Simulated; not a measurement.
# Ge: a Ge vacancy

Aim: put a Ge vacancy into a supercell of Ge (Fd-3m host), relax it, and see where its spin, its levels and any extra charge sit.

Program: an electronic-structure code. Level of theory: DFT PBE, scalar-relativistic, plane waves, PAW. These are calculated values, not measurements.

## (1) The structure to begin with

The structure is cubic, space group Fd-3m (No. 227). The conventional cell has a = 5.658 Å, b = 5.658 Å, c = 5.658 Å, α = 90.00°, β = 90.00°, γ = 90.00°. Around Ge (site symmetry -43m) lie 4 Ge at 2.45 Å.

Coordinates:

```cif
data_structure
_symmetry_space_group_name_H-M 'P 1'
_symmetry_Int_Tables_number 1
_cell_length_a 12.0020
_cell_length_b 12.0020
_cell_length_c 12.0020
_cell_angle_alpha 60.000
_cell_angle_beta 60.000
_cell_angle_gamma 60.000
_cell_volume 1222.51
loop_
_atom_site_label
_atom_site_type_symbol
_atom_site_fract_x
_atom_site_fract_y
_atom_site_fract_z
_atom_site_occupancy
Ge1 Ge 0.00000 0.00000 0.00000 1
Ge2 Ge 0.00000 0.00000 0.33333 1
Ge3 Ge 0.00000 0.00000 0.66667 1
Ge4 Ge 0.00000 0.33333 0.00000 1
Ge5 Ge 0.00000 0.33333 0.33333 1
Ge6 Ge 0.00000 0.33333 0.66667 1
Ge7 Ge 0.00000 0.66667 0.00000 1
Ge8 Ge 0.00000 0.66667 0.33333 1
Ge9 Ge 0.00000 0.66667 0.66667 1
Ge10 Ge 0.33333 0.00000 0.00000 1
Ge11 Ge 0.33333 0.00000 0.33333 1
Ge12 Ge 0.33333 0.00000 0.66667 1
Ge13 Ge 0.33333 0.33333 0.00000 1
Ge14 Ge 0.33333 0.33333 0.33333 1
Ge15 Ge 0.33333 0.33333 0.66667 1
Ge16 Ge 0.33333 0.66667 0.00000 1
Ge17 Ge 0.33333 0.66667 0.33333 1
Ge18 Ge 0.33333 0.66667 0.66667 1
Ge19 Ge 0.66667 0.00000 0.00000 1
Ge20 Ge 0.66667 0.00000 0.33333 1
Ge21 Ge 0.66667 0.00000 0.66667 1
Ge22 Ge 0.66667 0.33333 0.00000 1
Ge23 Ge 0.66667 0.33333 0.33333 1
Ge24 Ge 0.66667 0.33333 0.66667 1
Ge25 Ge 0.66667 0.66667 0.00000 1
Ge26 Ge 0.66667 0.66667 0.33333 1
Ge27 Ge 0.66667 0.66667 0.66667 1
Ge28 Ge 0.08333 0.08333 0.08333 1
Ge29 Ge 0.08333 0.08333 0.41667 1
Ge30 Ge 0.08333 0.08333 0.75000 1
Ge31 Ge 0.08333 0.41667 0.08333 1
Ge32 Ge 0.08333 0.41667 0.41667 1
Ge33 Ge 0.08333 0.41667 0.75000 1
Ge34 Ge 0.08333 0.75000 0.08333 1
Ge35 Ge 0.08333 0.75000 0.41667 1
Ge36 Ge 0.08333 0.75000 0.75000 1
Ge37 Ge 0.41667 0.08333 0.08333 1
Ge38 Ge 0.41667 0.08333 0.41667 1
Ge39 Ge 0.41667 0.08333 0.75000 1
Ge40 Ge 0.41667 0.41667 0.08333 1
Ge41 Ge 0.41667 0.41667 0.41667 1
Ge42 Ge 0.41667 0.41667 0.75000 1
Ge43 Ge 0.41667 0.75000 0.08333 1
Ge44 Ge 0.41667 0.75000 0.41667 1
Ge45 Ge 0.41667 0.75000 0.75000 1
Ge46 Ge 0.75000 0.08333 0.08333 1
Ge47 Ge 0.75000 0.08333 0.41667 1
Ge48 Ge 0.75000 0.08333 0.75000 1
Ge49 Ge 0.75000 0.41667 0.08333 1
Ge50 Ge 0.75000 0.41667 0.41667 1
Ge51 Ge 0.75000 0.41667 0.75000 1
Ge52 Ge 0.75000 0.75000 0.08333 1
Ge53 Ge 0.75000 0.75000 0.41667 1
Ge54 Ge 0.75000 0.75000 0.75000 1
```

The runs take a perfect supercell of 54 atoms; the defect goes to fractional position (0.000, 0.000, 0.000).

## (2) The perfect supercell

Input file input.yaml:

```yaml
crystal:
  lattice:
    - [0.0, 8.48673, 8.48673]
    - [8.48673, 0.0, 8.48673]
    - [8.48673, 8.48673, 0.0]
  atoms:
    - { symbol: Ge, position: [0.0, 0.0, 0.0] }
    - { symbol: Ge, position: [0.0, 0.0, 0.333333] }
    - { symbol: Ge, position: [0.0, 0.0, 0.666667] }
    - { symbol: Ge, position: [0.0, 0.333333, 0.0] }
    - { symbol: Ge, position: [0.0, 0.333333, 0.333333] }
    - { symbol: Ge, position: [0.0, 0.333333, 0.666667] }
    - { symbol: Ge, position: [0.0, 0.666667, 0.0] }
    - { symbol: Ge, position: [0.0, 0.666667, 0.333333] }
    - { symbol: Ge, position: [0.0, 0.666667, 0.666667] }
    - { symbol: Ge, position: [0.333333, 0.0, 0.0] }
    - { symbol: Ge, position: [0.333333, 0.0, 0.333333] }
    - { symbol: Ge, position: [0.333333, 0.0, 0.666667] }
    - { symbol: Ge, position: [0.333333, 0.333333, 0.0] }
    - { symbol: Ge, position: [0.333333, 0.333333, 0.333333] }
    - { symbol: Ge, position: [0.333333, 0.333333, 0.666667] }
    - { symbol: Ge, position: [0.333333, 0.666667, 0.0] }
    - { symbol: Ge, position: [0.333333, 0.666667, 0.333333] }
    - { symbol: Ge, position: [0.333333, 0.666667, 0.666667] }
    - { symbol: Ge, position: [0.666667, 0.0, 0.0] }
    - { symbol: Ge, position: [0.666667, 0.0, 0.333333] }
    - { symbol: Ge, position: [0.666667, 0.0, 0.666667] }
    - { symbol: Ge, position: [0.666667, 0.333333, 0.0] }
    - { symbol: Ge, position: [0.666667, 0.333333, 0.333333] }
    - { symbol: Ge, position: [0.666667, 0.333333, 0.666667] }
    - { symbol: Ge, position: [0.666667, 0.666667, 0.0] }
    - { symbol: Ge, position: [0.666667, 0.666667, 0.333333] }
    - { symbol: Ge, position: [0.666667, 0.666667, 0.666667] }
    - { symbol: Ge, position: [0.083333, 0.083333, 0.083333] }
    - { symbol: Ge, position: [0.083333, 0.083333, 0.416667] }
    - { symbol: Ge, position: [0.083333, 0.083333, 0.75] }
    - { symbol: Ge, position: [0.083333, 0.416667, 0.083333] }
    - { symbol: Ge, position: [0.083333, 0.416667, 0.416667] }
    - { symbol: Ge, position: [0.083333, 0.416667, 0.75] }
    - { symbol: Ge, position: [0.083333, 0.75, 0.083333] }
    - { symbol: Ge, position: [0.083333, 0.75, 0.416667] }
    - { symbol: Ge, position: [0.083333, 0.75, 0.75] }
    - { symbol: Ge, position: [0.416667, 0.083333, 0.083333] }
    - { symbol: Ge, position: [0.416667, 0.083333, 0.416667] }
    - { symbol: Ge, position: [0.416667, 0.083333, 0.75] }
    - { symbol: Ge, position: [0.416667, 0.416667, 0.083333] }
    - { symbol: Ge, position: [0.416667, 0.416667, 0.416667] }
    - { symbol: Ge, position: [0.416667, 0.416667, 0.75] }
    - { symbol: Ge, position: [0.416667, 0.75, 0.083333] }
    - { symbol: Ge, position: [0.416667, 0.75, 0.416667] }
    - { symbol: Ge, position: [0.416667, 0.75, 0.75] }
    - { symbol: Ge, position: [0.75, 0.083333, 0.083333] }
    - { symbol: Ge, position: [0.75, 0.083333, 0.416667] }
    - { symbol: Ge, position: [0.75, 0.083333, 0.75] }
    - { symbol: Ge, position: [0.75, 0.416667, 0.083333] }
    - { symbol: Ge, position: [0.75, 0.416667, 0.416667] }
    - { symbol: Ge, position: [0.75, 0.416667, 0.75] }
    - { symbol: Ge, position: [0.75, 0.75, 0.083333] }
    - { symbol: Ge, position: [0.75, 0.75, 0.416667] }
    - { symbol: Ge, position: [0.75, 0.75, 0.75] }
basis:
  ecutwfc: 420
  fft_grid_basis: typed
kpoints:
  mp_grid: { grid: [1, 1, 1] }
hamiltonian:
  xc: pbe
  pseudopotentials: { kind: paw }
scf:
  occupations: { method: gaussian, width: 0.05 }
output:
  forces: true
  stress: false
  eigenvalues: true
  bader: false
  write_density: true
  volumetric_format: npy
```

Command:

```
dft run input.yaml --threads 8 --pin off --max-ram 16384MiB --backend cpu --events-out ev --progress --plain --runs-dir out
```

Output, cut to the lines that bear on the results:

```text
Warning: the atoms were moved onto the symmetric positions of the space group found under crystal.symmetry.tolerance 1.0e-5 (fractional; no operation is sought that the atoms, as they stand in a round, miss by more than twice it, and no atom is moved by as much as it), and the run uses [...]
Warning: RAYON_NUM_THREADS=8 ignored (pool sized by the plan → 8); use --threads N
[...]
Pseudopotentials: kind: paw
Pseudopotential: Ge, paw, valence charge 14, recommended cutoff 420 eV (normal), Ge.paw
Functional definition: PBE
[...]
Crystal: 54 atoms, lattice volume = 1222.506 Å³
Basis set: ecut = 420 eV, 23973 PW (Γ), exchange–correlation on 162×162×162 points (8 copies of the dense FFT grid, shifted against one another)
Bands: 454, of which v1, the nominal top of the filled ones, is band 378 counted from 1 (377 counted from 0)
Symmetry: 1296 space group operations
[...]
SCF iter   7: F=-231907.569050 eV  HF=-231907.569050 eV  |F-HF|=2.91e-11  |Δ(HF+E_count)|=   1.72e-9  Δρ=6.98e-8  dr2=2.77e-11  ethr=1.00e-12  ⟨swp⟩=1.0  Hψ=960  notcnv=0
[...]
SCF converged after 7 iterations
Free energy (F): -231907.569050 eV
[...]
E sigma→0 (E₀):  -231907.531037 eV
Entropy (-TS):   -0.076025 eV (-1.408 meV/atom)
Fermi energy:    8.715950 eV
[...]
--- Forces (eV/Å), atoms counted from 1 ---
  atom   1  Ge     0.00000000    -0.00000000     0.00000000
  atom   2  Ge     0.00000000    -0.00000000     0.00000000
  atom   3  Ge     0.00000000    -0.00000000     0.00000000
  atom   4  Ge     0.00000000    -0.00000000     0.00000000
  atom   5  Ge     0.00000000    -0.00000000     0.00000000
  atom   6  Ge     0.00000000    -0.00000000     0.00000000
  atom   7  Ge     0.00000000    -0.00000000     0.00000000
  atom   8  Ge     0.00000000    -0.00000000     0.00000000
[...]
--- Band table (eV) ---
[...]
```

Run time: 7.2 s. Hardware: 8 threads of AMD EPYC 7R43 (Zen 3), shared host; peak memory 1.9 GiB.

## (3) Relaxing the defect cell

Atoms within 3.2 Å of the site are nudged at random by about 0.03 Å, and the nearest get small starting moments, so that symmetry and spin can break.

Changes to input.yaml since step 2:

```diff
@@ -6,3 +6,2 @@
   atoms:
-    - { symbol: Ge, position: [0.0, 0.0, 0.0] }
     - { symbol: Ge, position: [0.0, 0.0, 0.333333] }
@@ -33,5 +32,5 @@
     - { symbol: Ge, position: [0.666667, 0.666667, 0.666667] }
-    - { symbol: Ge, position: [0.083333, 0.083333, 0.083333] }
+    - { symbol: Ge, position: [0.0789486712, 0.0833252239, 0.0826074225], spin: 0.5 }
     - { symbol: Ge, position: [0.083333, 0.083333, 0.416667] }
-    - { symbol: Ge, position: [0.083333, 0.083333, 0.75] }
+    - { symbol: Ge, position: [0.0790288523, 0.083941635, 0.7546871202], spin: 0.5 }
     - { symbol: Ge, position: [0.083333, 0.416667, 0.083333] }
@@ -39,3 +38,3 @@
     - { symbol: Ge, position: [0.083333, 0.416667, 0.75] }
-    - { symbol: Ge, position: [0.083333, 0.75, 0.083333] }
+    - { symbol: Ge, position: [0.0850381623, 0.7480875885, 0.08694862], spin: 0.5 }
     - { symbol: Ge, position: [0.083333, 0.75, 0.416667] }
@@ -51,3 +50,3 @@
     - { symbol: Ge, position: [0.416667, 0.75, 0.75] }
-    - { symbol: Ge, position: [0.75, 0.083333, 0.083333] }
+    - { symbol: Ge, position: [0.7487076996, 0.0837351683, 0.0798192726], spin: 0.5 }
     - { symbol: Ge, position: [0.75, 0.083333, 0.416667] }
@@ -60,2 +59,4 @@
     - { symbol: Ge, position: [0.75, 0.75, 0.75] }
+magnetization:
+  spin_polarized: true
 basis:
@@ -73,5 +74,10 @@
   stress: false
-  eigenvalues: true
+  eigenvalues: false
   bader: false
-  write_density: true
+  write_density: false
   volumetric_format: npy
+  populations: true
+relax:
+  adjacent_minimum: "off"
+  max_steps: 30
+  f_tol: 0.05
```

Command:

```
dft run input.yaml --threads 8 --pin off --max-ram 16384MiB --backend cpu --events-out ev --progress --plain --runs-dir out
```

Output, cut to the lines that bear on the results:

```text
settings of this run that can trade accuracy for cost: output.eigenvalues: false. Do not mix this run's numbers with those of runs without the same settings; the input reference describes each key
Warning: RAYON_NUM_THREADS=8 ignored (pool sized by the plan → 8); use --threads N
[...]
[... 3 set-up lines as earlier in the session ...]
[...]
Crystal: 53 atoms, lattice volume = 1222.506 Å³
[...]
WARN: the starting moments were not kept: the SCF closed with an absolute magnetisation of 5.4e-3 μB, where they sum to 2 μB in size (4 sites). That is at most 0.1 of that sum. Measured as dr2_m measures the in/out step, that magnetisation stands 3.7e-7 eV from none, at or under the [...]
    40     Ge     13.9850     0.0000
    41     Ge     13.9900     0.0000
    42     Ge     13.9853     0.0000
    43     Ge     13.9900     0.0000
    44     Ge     13.9894    -0.0000
    45     Ge     13.9898     0.0000
    46     Ge     13.9898     0.0000
    47     Ge     13.9902     0.0000
    48     Ge     13.9852     0.0000
    49     Ge     13.9902     0.0000
    50     Ge     13.9892     0.0000
    51     Ge     13.9892     0.0000
    52     Ge     14.0082     0.0000
  spilling = 0.001368 (of n_electrons = 742.000000)
settings of this run that can trade accuracy for cost: output.eigenvalues: false. Do not mix this run's numbers with those of runs without the same settings; the input reference describes each key
```

It took 37 s on 8 threads of AMD EPYC 7R43 (Zen 3), shared host; peak memory 3.1 GiB.

| step | energy from step 1 (eV) | largest force component (eV/Å) |
| --- | --- | --- |
| 1 | 0.000 | 0.433 |
| 2 | -0.112 | 0.060 |
| 3 | -0.116 | 0.019 |

(Continued in part 2 of 3.)
